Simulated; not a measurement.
# Ge2C (triplet): correlated methods under varied settings

What do other methods and options give for Ge2C (triplet) at this geometry, and how long do they take?

Method: the settings change from run to run; program: unnamed code, Gaussian basis.

24 further runs of the same task are left out: 1 for a known fault of the program, 14 that didn't finish, 9 set aside as unsound or not needed. Runs told in other sessions of the task aren't counted.

**1. The system**

The geometry is a PBE0/def2-TZVP stationary point (not a proven minimum). No spin-orbit coupling is included. The filled d shell of Ge may be among the frozen orbitals whatever the setting's name suggests.

3 atoms, charge 0, spin multiplicity 3.

Atoms are counted from 1 here; the program's logs count them from 0.

Bond lengths: Ge1–C2 1.853 Å, C2–Ge3 1.853 Å. Angles: Ge1–C2–Ge3 180.0°.

Coordinates:

```xyz
3

Ge    0.00000    0.00000    1.85260
C     0.00000    0.00000    0.00000
Ge    0.00000    0.00000   -1.85260
```

**2. HF (ROHF)/6-31G**

The input, in.yaml:

```yaml
crystal:
  periodic: [false, false, false]
  atoms:
    - {symbol: Ge, position_ang: [0.000000, 0.000000, 1.852600]}
    - {symbol: C, position_ang: [0.000000, 0.000000, 0.000000]}
    - {symbol: Ge, position_ang: [0.000000, 0.000000, -1.852600]}
basis:
  gaussian: {orbitals: 6-31G, point_charges: [{charge: 0.50, position_ang: [2.688, 0.114, -0.109]}]}
magnetization: {spin_polarized: false, initial_magnetization: 2}
hamiltonian: {xc: hf}
output: {orbitals: {seedname: orbitals}}
```

Launch:

```
$ dft run in.yaml --threads 1 --pin off --events-out ev --progress --plain --max-ram 2393MiB
```

Output, cut to the lines that bear on the results:

```text
Functional definition: HF
  name "HF"
  cite "Fock, Z. Phys. 61, 126 (1930) doi:10.1007/BF01340294"
  parent pbe
[...]
627 factors; integrals over basis functions are off by at most 4.5e-4 eV
[...]
mean field -113955.70323777 eV, -4187.7948520382 hartree, gradient 3.8e-6 eV, S^2 2.000000; 4 other end points of the search recorded, 0 dependent functions left out
reference -113955.70323777 eV, -4187.7948520382 hartree; 36, 34 occupied and 31, 33 virtual orbitals, 627 factors
Total energy: -113955.70323777 eV, -4187.7948520382 hartree
```

It took 12 s on 1 thread of Arm Neoverse V1, shared host.

**3. BCCD(T) on UHF/STO-3G**

The input, in.yaml:

```yaml
crystal:
  periodic: [false, false, false]
  atoms:
    - {symbol: Ge, position_ang: [0.000000, 0.000000, 1.852600]}
    - {symbol: C, position_ang: [0.000000, 0.000000, 0.000000]}
    - {symbol: Ge, position_ang: [0.000000, 0.000000, -1.852600]}
basis:
  gaussian: {orbitals: STO-3G, fitting: {mean_field: def2-universal-jkfit}}
magnetization: {spin_polarized: true, initial_magnetization: 2}
correlation: {method: bccd_t, electrons: valence}
```

The command is unchanged.

Output, cut to the lines that bear on the results:

```text
Functional definition: HF
  name "HF"
  cite "Fock, Z. Phys. 61, 126 (1930) doi:10.1007/BF01340294"
  parent pbe
[...]
607 factors; integrals over basis functions are off by at most 1.6e-2 eV
[...]
mean field -112674.39583962 eV, -4140.7076736573 hartree, gradient 3.2e-6 eV, S^2 2.396873; 26 other end points of the search recorded, 0 dependent functions left out
determinant -112674.39583962 eV, -4140.7076736573 hartree, with singles and doubles -112678.06819030 eV, -4140.8426300558 hartree
determinant -112674.09900993 eV, -4140.6967653675 hartree, with singles and doubles -112677.87914280 eV, -4140.8356826882 hartree
determinant -112674.06715372 eV, -4140.6955946735 hartree, with singles and doubles -112678.01267294 eV, -4140.8405898303 hartree
determinant -112673.95051285 eV, -4140.6913082004 hartree, with singles and doubles -112677.74584794 eV, -4140.8307841925 hartree
[...]
determinant -112673.95051285 eV, -4140.6913082004 hartree, with singles and doubles -112678.02357978 eV, -4140.8409906494 hartree
determinant -112673.09722711 eV, -4140.6599505279 hartree, with singles and doubles -112677.83146429 eV, -4140.8339305353 hartree
19 core orbitals not correlated: weight in the atoms' cores, before any rotation towards them, 1.000 or more for the frozen orbitals, at most 0.000 for the correlated occupied ones
reference -112674.06715372 eV, -4140.6955946735 hartree; 17, 15 occupied and 5, 7 virtual orbitals, 607 factors
second order -3.17434201 eV of doubles, -0.00000000 eV of singles
cycle   1  -3.92805955 eV  change    2.6e-2 eV  update   2.7e-2
[...]
cycle  14  -3.92004941 eV  change    3.1e-6 eV  update   2.2e-5
perturbative correction -0.22241807 eV, -0.0081737134 hartree
WARN: the results are in doubt because among natural orbitals full CI differs from the method by -0.100 eV
Total energy: -112678.20962121 eV, -4140.8478275457 hartree
In doubt: among natural orbitals full CI differs from the method by -0.100 eV
```

It took 33 s on 1 thread of Arm Neoverse V1, shared host.

From the report: ⟨S²⟩ of the determinant 2.007 (pure triplet: 2.00); correlation -4.1425 eV; largest double amplitude 0.16. The program marks this result as in doubt; its last lines say why.

**4. CASSCF(2,7)/cc-pVDZ**

The input, in.yaml:

```yaml
crystal:
  periodic: [false, false, false]
  atoms:
    - {symbol: Ge, position_ang: [0.000000, 0.000000, 1.852600]}
    - {symbol: C, position_ang: [0.000000, 0.000000, 0.000000]}
    - {symbol: Ge, position_ang: [0.000000, 0.000000, -1.852600]}
basis:
  gaussian: {orbitals: cc-pVDZ}
magnetization: {spin_polarized: false, initial_magnetization: 2}
correlation: {active_space: {window: {electrons: 2, orbitals: 7}}}
accuracy: high
```

Same command.

Output, cut to the lines that bear on the results:

```text
Functional definition: HF
  name "HF"
  cite "Fock, Z. Phys. 61, 126 (1930) doi:10.1007/BF01340294"
  parent pbe
[...]
1324 factors; integrals over basis functions are off by at most 4.4e-9 eV
[...]
mean field -113972.39824919 eV, -4188.4083823917 hartree, gradient 2.0e-8 eV, S^2 2.000000; 16 other end points of the search recorded, 0 dependent functions left out
reference -113972.39824919 eV, -4188.4083823917 hartree; 36, 34 occupied and 32, 34 virtual orbitals, 1324 factors
state -113972.44218113 eV, -4188.4099968604 hartree
Total energy: -113972.44218113 eV, -4188.4099968604 hartree
```

Wall time 79 s (1 thread of Arm Neoverse V1, shared host); peak memory 0.36 GiB.

From the report: 49 determinants; active occupations 1.00, 1.00, 0.00, 0.00, 0.00, 0.00, 0.00.

**5. CASSCF(4,3)/cc-pVDZ**

Changes to in.yaml since step 4:

```diff
@@ -9,3 +9,4 @@
 magnetization: {spin_polarized: false, initial_magnetization: 2}
-correlation: {active_space: {window: {electrons: 2, orbitals: 7}}}
+correlation: {active_space: {window: {electrons: 4, orbitals: 3}, states: [{multiplicity: 3, weights: [1, 1, 1]}]}}
 accuracy: high
+output: {forces: true}
```

The command is unchanged.

Output, cut to the lines that bear on the results:

```text
Functional definition: HF
  name "HF"
  cite "Fock, Z. Phys. 61, 126 (1930) doi:10.1007/BF01340294"
  parent pbe
[...]
1324 factors; integrals over basis functions are off by at most 4.4e-9 eV
[...]
mean field -113972.39824919 eV, -4188.4083823917 hartree, gradient 2.0e-8 eV, S^2 2.000000; 16 other end points of the search recorded, 0 dependent functions left out
reference -113972.39824919 eV, -4188.4083823917 hartree; 36, 34 occupied and 32, 34 virtual orbitals, 1324 factors
state -113972.17591289 eV, -4188.4002116831 hartree
state -113972.02371347 eV, -4188.3946184578 hartree
state -113968.43434580 eV, -4188.2627116289 hartree
[...]
Total energy: -113970.87799072 eV, -4188.3525139232 hartree
Atom 0 at     0.000000     0.000000     1.852600 Å, force    -0.000000    -0.000000     0.561321 eV/Å
Atom 1 at     0.000000     0.000000     0.000000 Å, force    -0.000000     0.000000    -0.000000 eV/Å
Atom 2 at     0.000000     0.000000    -1.852600 Å, force     0.000000     0.000000    -0.561321 eV/Å
Dipole moment:    -0.000000     0.000000    -0.000000 e Å
```

It took 32 s on 1 thread of Arm Neoverse V1, shared host; peak memory 0.33 GiB.

From the report: 9 determinants; active occupations (of the averaged states) 1.33, 1.33, 1.33.

**6. BCCD(T) on ROHF/def2-SVP**

The input, in.yaml:

```yaml
crystal:
  periodic: [false, false, false]
  atoms:
    - {symbol: Ge, position_ang: [0.000000, 0.000000, 1.852600]}
    - {symbol: C, position_ang: [0.000000, 0.000000, 0.000000]}
    - {symbol: Ge, position_ang: [0.000000, 0.000000, -1.852600]}
basis:
  gaussian: {orbitals: def2-SVP, point_charges: [{charge: 1.00, position_ang: [3.335, -0.821, -0.873]}]}
magnetization: {spin_polarized: false, initial_magnetization: 2}
correlation: {method: bccd_t, electrons: outside_noble_gas}
accuracy: high
scf: {omitted_lower_state_checks: [cluster_reference]}
output: {forces: true}
```

The command is unchanged.

Output, cut to the lines that bear on the results:

```text
Functional definition: HF
  name "HF"
  cite "Fock, Z. Phys. 61, 126 (1930) doi:10.1007/BF01340294"
  parent pbe
[...]
1359 factors; integrals over basis functions are off by at most 8.3e-9 eV
[...]
mean field -113959.17596755 eV, -4187.9224725038 hartree, gradient 2.1e-8 eV, S^2 2.000000; 14 other end points of the search recorded, 0 dependent functions left out
29 core orbitals not correlated: weight in the atoms' cores, before any rotation towards them, 0.999 or more for the frozen orbitals, at most 0.001 for the correlated occupied ones
reference -113959.17596755 eV, -4187.9224725038 hartree; 7, 5 occupied and 42, 44 virtual orbitals, 1359 factors
second order -6.34810307 eV of doubles, -0.09628953 eV of singles
cycle   1  -6.93411961 eV  change   -4.9e-1 eV  update   1.0e-1
[...]
cycle 104  -7.34735201 eV  change   6.1e-10 eV  update   1.2e-9
perturbative correction -0.38978292 eV, -0.0143242580 hartree
[...]
Total energy: -113966.91310248 eV, -4188.2068069680 hartree
Atom 0 at     0.000000     0.000000     1.852600 Å, force    -0.106483     0.027320     0.845751 eV/Å
Atom 1 at     0.000000     0.000000     0.000000 Å, force     0.339241    -0.085727     0.191635 eV/Å
Atom 2 at     0.000000     0.000000    -1.852600 Å, force     0.252783    -0.061123    -0.964913 eV/Å
Dipole moment:    -0.443139     0.108961     0.306095 e Å
Checks for a lower state left out: cluster_reference
```

Run time: 1.7 min. Hardware: 1 thread of Arm Neoverse V1, shared host; peak memory 0.61 GiB.

From the report: correlation -7.7371 eV; largest double amplitude 0.11.

**7. The runs in one table**

 † marks a result that the program doubts.

```
                                           level         correlated  functions   energy (eV)     time
         HF (ROHF)/6-31G (beside a point charge)                            67  -113955.7032     12 s
                         BCCD(T) on UHF/STO-3G †            valence         41  -112678.2096     33 s
                             CASSCF(2,7)/cc-pVDZ                            68  -113972.4422     79 s
    CASSCF(4,3)/cc-pVDZ (mean of several states)                            68  -113970.8780     32 s
BCCD(T) on ROHF/def2-SVP (beside a point charge)  outside noble gas         78  -113966.9131  1.7 min
```

**8. Outcome**

| quantity | value |
| --- | --- |
| runs | 5 |
| quickest | HF (ROHF)/6-31G (beside a point charge), 12 s |
| slowest | BCCD(T) on ROHF/def2-SVP (beside a point charge), 1.7 min |

What this shows: Total energies in different bases, with other cores or another treatment of relativity can't be set against each other. «valence» and «outside noble gas» are the program's key words; the logs give how many orbitals each freezes, and for Ga to Kr the 3d shell needn't follow the word's plain sense. BCCD(T) on ROHF/def2-SVP (beside a point charge) took 9 times as long as HF (ROHF)/6-31G (beside a point charge); the jobs differ in more than the method.
